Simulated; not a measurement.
Molecular dynamics of K2SbF5

The input (input.yaml):

```yaml
crystal:
  lattice:
    - [3.174219, -6.700613, 0.0]
    - [3.174219, 6.700613, 0.0]
    - [0.0, 0.0, 6.652945]
  atoms:
    - { symbol: K, position: [0.12088718, 0.64784495, 0.24394277] }
    - { symbol: K, position: [0.80058331, 0.27750291, 0.79490889] }
    - { symbol: K, position: [0.5238655, 0.61037265, 0.77109351] }
    - { symbol: K, position: [0.49474, 0.3485569, 0.26187591] }
    - { symbol: Sb, position: [0.90087808, 0.0591232, 0.28180614] }
    - { symbol: Sb, position: [0.11779667, 0.91245789, 0.74972718] }
    - { symbol: F, position: [-0.27121343, 0.52668365, 0.55716266] }
    - { symbol: F, position: [0.26248082, 0.22892644, 0.57767971] }
    - { symbol: F, position: [1.09772212, 0.63988917, 0.90235311] }
    - { symbol: F, position: [0.59573783, 0.79786097, 0.10609084] }
    - { symbol: F, position: [0.94008989, 0.82162006, 0.1517322] }
    - { symbol: F, position: [0.76908361, 0.92203621, 0.56584498] }
    - { symbol: F, position: [0.29905192, 0.87293147, 0.58029099] }
    - { symbol: F, position: [0.73442797, 0.18763907, 0.2313945] }
    - { symbol: F, position: [0.42616886, 0.14105007, 0.91194721] }
    - { symbol: F, position: [0.15008698, 0.28165308, 0.06560183] }
basis:
  ecutwfc: 420.0
kpoints:
  mp_grid: { grid: [2, 2, 2] }
hamiltonian:
  xc: pbe
scf:
  occupations: { method: fermi_dirac, width: 0.05 }
  lower_state_search: "off"
md:
  timestep: 2
  n_steps: 400
  ensemble: nvt_nose_hoover
  temperature: 2400.0
  initial_velocities: maxwell_boltzmann
  seed: 170216
  nose_hoover: { tau: 200.0, chain_length: 3 }
```

Run as:

```bash
$ dft run input.yaml --threads 2 --pin off --max-ram 5120MiB --backend cpu --events-out ev --progress --plain --runs-dir out
```

It goes on from the last frame of an earlier run, with new velocities.

Output, in part (step lines):

```
md step     0: t =     0.00 fs  T =  2400.0 K  F+E_penalty+E_count = -27214.97048838 eV  E_kin = 4.653360 eV  conserved = -27210.31712842 eV  (9 SCF iters)
md step     1: t =     2.00 fs  T =  2469.6 K  F+E_penalty+E_count = -27215.10583811 eV  E_kin = 4.788379 eV  conserved = -27210.31745590 eV  (9 SCF iters)
md step     2: t =     4.00 fs  T =  2509.3 K  F+E_penalty+E_count = -27215.18281126 eV  E_kin = 4.865370 eV  conserved = -27210.31740729 eV  (9 SCF iters)
md step     3: t =     6.00 fs  T =  2519.3 K  F+E_penalty+E_count = -27215.20184972 eV  E_kin = 4.884696 eV  conserved = -27210.31704726 eV  (9 SCF iters)
md step     4: t =     8.00 fs  T =  2502.5 K  F+E_penalty+E_count = -27215.16878551 eV  E_kin = 4.852091 eV  conserved = -27210.31646778 eV  (9 SCF iters)
md step     5: t =    10.00 fs  T =  2463.9 K  F+E_penalty+E_count = -27215.09336936 eV  E_kin = 4.777210 eV  conserved = -27210.31577375 eV  (7 SCF iters)
md step     6: t =    12.00 fs  T =  2409.6 K  F+E_penalty+E_count = -27214.98754827 eV  E_kin = 4.671909 eV  conserved = -27210.31507248 eV  (5 SCF iters)
md step     7: t =    14.00 fs  T =  2345.9 K  F+E_penalty+E_count = -27214.86372845 eV  E_kin = 4.548539 eV  conserved = -27210.31444381 eV  (5 SCF iters)
[... lines left out ...]
md step   399: t =   798.00 fs  T =  2378.7 K  F+E_penalty+E_count = -27210.89241210 eV  E_kin = 4.611976 eV  conserved = -27210.30880645 eV  (5 SCF iters)
md step   400: t =   800.00 fs  T =  2307.5 K  F+E_penalty+E_count = -27210.74830896 eV  E_kin = 4.473948 eV  conserved = -27210.30717725 eV  (9 SCF iters)
```

The steps, from the saved trajectory:

| time (fs) | T (K) | potential energy less start (eV) | conserved less start (meV/atom) |
| --- | --- | --- | --- |
| 0 | 2400 | 0.000 | 0.00 |
| 26 | 2055 | 0.674 | 0.28 |
| 52 | 2273 | 0.260 | 0.15 |
| 78 | 1894 | 1.021 | 0.18 |
| 104 | 1574 | 1.686 | 0.23 |
| 130 | 2125 | 0.707 | 0.28 |
| 156 | 2104 | 0.857 | -0.06 |
| 182 | 1909 | 1.380 | 0.10 |
| 208 | 1557 | 2.226 | 0.31 |
| 234 | 1772 | 2.049 | 0.31 |
| 260 | 1779 | 2.321 | 0.35 |
| 286 | 1738 | 2.751 | 0.45 |
| 312 | 2562 | 1.534 | 0.26 |
| 338 | 2564 | 1.916 | 0.35 |
| 364 | 2610 | 2.123 | 0.30 |
| 390 | 2125 | 3.260 | 0.22 |
| 416 | 1867 | 3.912 | 0.55 |
| 442 | 2233 | 3.331 | 0.28 |
| 468 | 2653 | 2.633 | 0.22 |
| 494 | 2258 | 3.518 | 0.58 |
| 520 | 2465 | 3.203 | 0.49 |
| 546 | 2273 | 3.650 | 0.43 |
| 572 | 2414 | 3.455 | 0.61 |
| 598 | 2684 | 3.003 | 0.37 |
| 624 | 2154 | 4.082 | 0.54 |
| 650 | 2392 | 3.673 | 0.20 |
| 676 | 2330 | 3.863 | 0.21 |
| 702 | 2847 | 2.946 | 0.40 |
| 728 | 2497 | 3.705 | 0.65 |
| 754 | 2391 | 3.974 | 0.70 |
| 780 | 2197 | 4.393 | 0.77 |

The run went to its last step. The conserved energy stayed within 1.1 meV per atom of its start (net change 0.62 meV per atom), so the integration is sound. A run of 0.8 ps of so small a system gives no equilibrium averages. Limits of this set-up: coarse k mesh.

Mean squared displacements from the first frame to the last, about the centre of mass: K 1.10 Å², Sb 2.36 Å², F 4.99 Å².

Last frame:

```xyz
16
Lattice="3.1742 -6.7006 0.0000 3.1742 6.7006 0.0000 0.0000 0.0000 6.6529" Properties=species:S:1:pos:R:3
K 1.708 3.768 1.918
K 3.800 -4.285 4.489
K 4.260 1.077 4.542
K 1.732 -0.769 1.142
Sb 1.831 -5.392 1.281
Sb 4.870 4.865 4.746
F 1.250 6.222 7.471
F 0.341 0.048 5.070
F 7.809 -3.040 6.804
F 3.037 1.626 1.020
F 6.537 -0.651 3.086
F 3.010 -0.315 3.211
F 3.567 3.283 4.250
F 2.281 -2.727 2.954
F 3.834 -2.584 5.803
F 0.283 1.942 0.107
```

The run took 17 min on 2 threads of Intel(R) Xeon(R) Platinum 8488C (Sapphire Rapids), with other jobs on the host, peak memory 0.81 GiB.
